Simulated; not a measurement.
# SiO₂: a line through an energy map, part 2 of 2

How does the energy of SiO2 (P3_121, No. 152; 9 atoms in the cell) vary with c/a of the conventional cell, at volume per atom = 13.87 Å³?

DFT PBEsol, scalar-relativistic, plane waves, PAW. Earlier steps stand in the parts before.

## (8) Grid point (13.87 Å³, 1.099)

input.yaml reads:

```yaml
crystal:
  lattice:
    - [5.0795601516, 0.0, 0.0]
    - [-2.5397800758, 4.3990281313, 0.0]
    - [0.0, 0.0, 5.5844388088]
  atoms:
    - { symbol: Si, position: [0.4705729289, 0.0, 0.3333333333] }
    - { symbol: Si, position: [0.0, 0.4705729289, 0.6666666667] }
    - { symbol: Si, position: [0.5294270711, 0.5294270711, 0.0] }
    - { symbol: O, position: [0.4126348346, 0.2666388283, 0.2142498562] }
    - { symbol: O, position: [0.7333611717, 0.1459960063, 0.5475831895] }
    - { symbol: O, position: [0.8540039937, 0.5873651654, 0.8809165228] }
    - { symbol: O, position: [0.2666388283, 0.4126348346, 0.7857501438] }
    - { symbol: O, position: [0.1459960063, 0.7333611717, 0.4524168105] }
    - { symbol: O, position: [0.5873651654, 0.8540039937, 0.1190834772] }
basis:
  ecutwfc: 520.0
kpoints:
  mp_grid: { grid: [6, 6, 6] }
hamiltonian:
  xc: pbesol
  pseudopotentials: { kind: paw, paw: { folder: soft_1 } }
scf:
  occupations: { method: gaussian, width: 0.05 }
output:
  forces: true
  stress: true
  eigenvalues: true
  write_density: true
  write_potential: true
  elf: true
  volumetric_format: npy
```

The run is started by

```sh
$ dft run input.yaml --threads 2 --pin off --max-ram 4096MiB --backend cpu --events-out ev --progress --plain --runs-dir out
```

The log of the run, shortened:

```text
[...]
SCF converged after 8 iterations
Free energy (F): -5239.518749 eV
[...]
E sigma→0 (E₀):  -5239.518749 eV
Fermi energy:    4.145609 eV
[...]
--- Forces (eV/Å), atoms counted from 1 ---
  atom   1  Si     0.03638182    -0.00000000     0.00000000
  atom   2  Si    -0.01819091     0.03150758    -0.00000000
  atom   3  Si    -0.01819091    -0.03150758     0.00000000
  atom   4  O      0.63950605    -0.05760534    -0.35351225
  atom   5  O     -0.26986534     0.58263116    -0.35351225
  atom   6  O     -0.36964071    -0.52502582    -0.35351225
  atom   7  O     -0.36964071     0.52502582     0.35351225
  atom   8  O      0.63950605     0.05760534     0.35351225
[...]
--- Stress (GPa, compression-positive) ---
      -12.323020       0.000000      -0.000000
        0.000000     -12.323020       0.000000
       -0.000000       0.000000     -12.517305
  P = ⅓ Tr σ = -12.3878 GPa (-123.878 kbar)
--- Band table (eV; the first three rows and the last of 34) ---
[...]
```

It took 21 s on 2 threads of Arm Neoverse N1, shared host; peak memory 0.44 GiB.

Density in a lattice plane of the grid's cell (edges 5.08 and 5.58 Å, at 0.000 of the third edge), which holds Si.

Ten even steps from '0' (0.01 e/Å³) to '9' (1.38 e/Å³):
```
0000000000000000000000
0000000000000000000000
0000000000000000000000
0000000000000000000000
0000000000000000000000
0000000000000111100000
0000000000001233210000
0000000000013577521000
0000000001124799631000
0000001111235788531000
0000011121224554310000
0000011221112332110000
0000011211001221100000
0000011211011221100000
0000011221123333210000
0000011111234666421000
0000001111124799631000
0000000000124799631000
0000000000012466421000
0000000000001122110000
```
Columns run along the first of these edges and rows up along the second, over one cell in 22 and 20 even steps from the bottom left corner. Atoms in the plane (fractional): Si at (0.47, 0.33).

ELF in the same plane.

Ten even steps from '0' (0.00) to '9' (0.85):
```
0000000000013566542000
0000000000000111100000
0000000000000000000000
0000000000000000000000
0000000000001233210000
0000000000024677652100
0000000000147899986200
0000011100147999997410
0001233211258999998520
0001344432358999987510
0001234432247888765300
0000123321123565431000
0000011211331222100000
0000012211322333210000
0000123431125776543100
0001234432247898876310
0001344322258999997510
0000122211258999998520
0000011000147999997410
0000000000136889875200
```
Columns run along the first of these edges and rows up along the second, over one cell in 22 and 20 even steps from the bottom left corner. Atoms in the plane (fractional): Si at (0.47, 0.33).

Both are smooth fields of the valence electrons: close to the nuclei they are not physical.

Outside the cores ELF peaks at 0.86 beside O, off the lines to its neighbours, 0.7 Å from O; 0.85 on the O–Si line, 0.7 Å from O.

Energy on the map's scale: 42 meV/atom.

## (9) Grid point (13.87 Å³, 1.129)

input.yaml, as its differences from that of step 8:

```diff
@@ -2,5 +2,5 @@
   lattice:
-    - [5.0795601516, 0.0, 0.0]
-    - [-2.5397800758, 4.3990281313, 0.0]
-    - [0.0, 0.0, 5.5844388088]
+    - [5.0344684944, 0.0, 0.0]
+    - [-2.5172342472, 4.3599776107, 0.0]
+    - [0.0, 0.0, 5.6849218239]
   atoms:
@@ -28,5 +28 @@
   eigenvalues: true
-  write_density: true
-  write_potential: true
-  elf: true
-  volumetric_format: npy
```

The run is started by

```sh
$ dft run input.yaml --threads 2 --pin off --max-ram 4096MiB --backend cpu --events-out ev --progress --plain --runs-dir out
```

The log of the run, shortened:

```text
Warning: <dir> the record states the generating functional pbe (its physics header spells it `PBE`), which answers neither for hamiltonian.xc's functional nor for the pbesol family's — results may be inconsistent (PPs are generated against a specific XC)
[...]
Warning: RAYON_NUM_THREADS=2 ignored (pool sized by the plan → 2); use --threads N
[...]
[... 4 set-up lines as earlier in the session ...]
[...]
Crystal: 9 atoms, lattice volume = 124.785 Å³
Basis set: ecut = 520 eV, 3345 PW (Γ), exchange–correlation on 80×80×90 points (8 copies of the dense FFT grid, shifted against one another)
Bands: 33, of which v1, the nominal top of the filled ones, is band 24 counted from 1 (23 counted from 0)
[... 2 set-up lines as earlier in the session ...]
k-points: 34 of 216 (time reversal used)
[...]
SCF iter   8: F=-5239.491790 eV  HF=-5239.491790 eV  |F-HF|=1.41e-8  |Δ(HF+E_count)|=   5.19e-7  Δρ=2.32e-6  dr2=6.71e-9  ethr=2.08e-10  ⟨swp⟩=14.3  Hψ=6456  notcnv=0
[...]
SCF converged after 8 iterations
Free energy (F): -5239.491790 eV
[...]
E sigma→0 (E₀):  -5239.491790 eV
Fermi energy:    4.136971 eV
[...]
--- Forces (eV/Å), atoms counted from 1 ---
  atom   1  Si     0.28802216     0.00000000     0.00000000
  atom   2  Si    -0.14401108     0.24943451     0.00000000
  atom   3  Si    -0.14401108    -0.24943451     0.00000000
  atom   4  O      0.52162703     0.14421326    -0.55631612
  atom   5  O     -0.38570586     0.37963563    -0.55631612
  atom   6  O     -0.13592117    -0.52384889    -0.55631612
  atom   7  O     -0.13592117     0.52384889     0.55631612
  atom   8  O      0.52162703    -0.14421326     0.55631612
[...]
--- Stress (GPa, compression-positive) ---
      -11.201518       0.000000      -0.000000
        0.000000     -11.201518      -0.000000
       -0.000000      -0.000000     -14.903642
  P = ⅓ Tr σ = -12.4356 GPa (-124.356 kbar)
--- Band table (eV; the first three rows and the last of 34) ---
[...]
```

Wall time 15 s (2 threads of Arm Neoverse N1, shared host); peak memory 0.43 GiB.

On the map this point reads 45 meV/atom.

## (10) Grid point (13.87 Å³, 1.160)

input.yaml, as its differences from that of step 9:

```diff
@@ -2,5 +2,5 @@
   lattice:
-    - [5.0344684944, 0.0, 0.0]
-    - [-2.5172342472, 4.3599776107, 0.0]
-    - [0.0, 0.0, 5.6849218239]
+    - [4.9897970556, 0.0, 0.0]
+    - [-2.4948985278, 4.3212910099, 0.0]
+    - [0.0, 0.0, 5.7871666251]
   atoms:
```

The run is started by

```sh
$ dft run input.yaml --threads 2 --pin off --max-ram 4096MiB --backend cpu --events-out ev --progress --plain --runs-dir out
```

The log of the run, shortened:

```text
[...]
SCF converged after 8 iterations
Free energy (F): -5239.415578 eV
[...]
E sigma→0 (E₀):  -5239.415578 eV
Fermi energy:    4.122983 eV
[...]
--- Forces (eV/Å), atoms counted from 1 ---
  atom   1  Si     0.53354294    -0.00000000     0.00000000
  atom   2  Si    -0.26677147     0.46206174    -0.00000000
  atom   3  Si    -0.26677147    -0.46206174    -0.00000000
  atom   4  O      0.40665290     0.33781079    -0.75720443
  atom   5  O     -0.49587918     0.18326634    -0.75720443
  atom   6  O      0.08922628    -0.52107714    -0.75720443
  atom   7  O      0.08922628     0.52107714     0.75720443
  atom   8  O      0.40665290    -0.33781079     0.75720443
[...]
--- Stress (GPa, compression-positive) ---
      -10.068067       0.000000      -0.000000
        0.000000     -10.068067      -0.000000
       -0.000000       0.000000     -17.358220
  P = ⅓ Tr σ = -12.4981 GPa (-124.981 kbar)
--- Band table (eV; the first three rows and the last of 34) ---
[...]
```

Run time: 15 s. Hardware: 2 threads of Arm Neoverse N1, shared host; peak memory 0.43 GiB.

That is 54 meV/atom from the zero.

## (11) Point (13.87 Å³, 1.191)

input.yaml, as its differences from that of step 10:

```diff
@@ -2,5 +2,5 @@
   lattice:
-    - [4.9897970556, 0.0, 0.0]
-    - [-2.4948985278, 4.3212910099, 0.0]
-    - [0.0, 0.0, 5.7871666251]
+    - [4.9455624351, 0.0, 0.0]
+    - [-2.4727812176, 4.2829827048, 0.0]
+    - [0.0, 0.0, 5.8911539727]
   atoms:
```

The run is started by

```sh
$ dft run input.yaml --threads 2 --pin off --max-ram 4096MiB --backend cpu --events-out ev --progress --plain --runs-dir out
```

The log of the run, shortened:

```text
Warning: <dir> the record states the generating functional pbe (its physics header spells it `PBE`), which answers neither for hamiltonian.xc's functional nor for the pbesol family's — results may be inconsistent (PPs are generated against a specific XC)
[...]
Warning: RAYON_NUM_THREADS=2 ignored (pool sized by the plan → 2); use --threads N
[...]
[... 4 set-up lines as earlier in the session ...]
[...]
Crystal: 9 atoms, lattice volume = 124.785 Å³
Basis set: ecut = 520 eV, 3363 PW (Γ), exchange–correlation on 80×80×90 points (8 copies of the dense FFT grid, shifted against one another)
Bands: 33, of which v1, the nominal top of the filled ones, is band 24 counted from 1 (23 counted from 0)
[... 2 set-up lines as earlier in the session ...]
k-points: 34 of 216 (time reversal used)
[...]
SCF iter   8: F=-5239.289216 eV  HF=-5239.289216 eV  |F-HF|=1.42e-8  |Δ(HF+E_count)|=   5.33e-7  Δρ=2.34e-6  dr2=6.64e-9  ethr=2.08e-10  ⟨swp⟩=14.0  Hψ=6445  notcnv=0
[...]
SCF converged after 8 iterations
Free energy (F): -5239.289216 eV
[...]
E sigma→0 (E₀):  -5239.289216 eV
Fermi energy:    4.103641 eV
[...]
--- Forces (eV/Å), atoms counted from 1 ---
  atom   1  Si     0.76964468     0.00000000     0.00000000
  atom   2  Si    -0.38482234     0.66653184    -0.00000000
  atom   3  Si    -0.38482234    -0.66653184     0.00000000
  atom   4  O      0.29501020     0.52124658    -0.95372205
  atom   5  O     -0.59891788    -0.00513697    -0.95372205
  atom   6  O      0.30390768    -0.51610962    -0.95372205
  atom   7  O      0.30390768     0.51610962     0.95372205
  atom   8  O      0.29501020    -0.52124658     0.95372205
[...]
--- Stress (GPa, compression-positive) ---
       -8.925542       0.000000       0.000000
        0.000000      -8.925542       0.000000
        0.000000       0.000000     -19.865031
  P = ⅓ Tr σ = -12.5720 GPa (-125.720 kbar)
--- Band table (eV; the first three rows and the last of 34) ---
[...]
```

It took 14 s on 2 threads of Arm Neoverse N1, shared host; peak memory 0.43 GiB.

On the map this point reads 68 meV/atom.

## (12) What came out

The summary covers parts 1 to 2.

```
c/a of the conventional cell  step  energy (meV/atom)  slope (meV/atom per unit)  pressure (GPa)  band gap on the k-mesh (eV)  largest force on an atom (eV/Å)
                       1.015     3                 65                       −551          −12.36                        4.991                             1.25
                       1.042     4                 52                       −360          −12.35                        5.054                             1.00
                       1.070     5                 45                       −173          −12.36                        5.096                             0.82
                       1.099     8                 42                         10          −12.39                        5.118                             0.73
                       1.129     9                 45                        189          −12.44                        5.117                             0.78
                       1.160    10                 54                        363          −12.50                        5.093                             0.92
                       1.191    11                 68                        530          −12.57                        5.047                             1.13
```

Energies count from the relaxed crystal. Slopes come from the forces (and the stress, where the cell changes), not from differences of energies.

```
                                                                                                                            run                                      outcome
step 6, run with occupations.method tetrahedron_uncorrected, total_charge -1, ecutwfc left out, width left out (against step 5)  converged, 9 SCF cycles; not a sound result
```

Of the points computed the energy is lowest at 1.099, 42 meV/atom from the zero. A fit to energies and slopes at the lowest point and its two neighbours puts the minimum at 1.0977, with a curvature of about 6200 meV/atom per (unit)². The highest point computed, at 1.191, lies 26 meV/atom above the lowest. This is one cut through a surface in two coordinates; the map's lowest point lies off it. With the other coordinates free, the energies away from the reference would be the same or lower.

These are semilocal Kohn-Sham gaps, which aren't the measured quantity. Such gaps usually fall short of the measured ones. In a charged cell the pressure and stress hold a term of the neutralising background, so they aren't those of the solid.
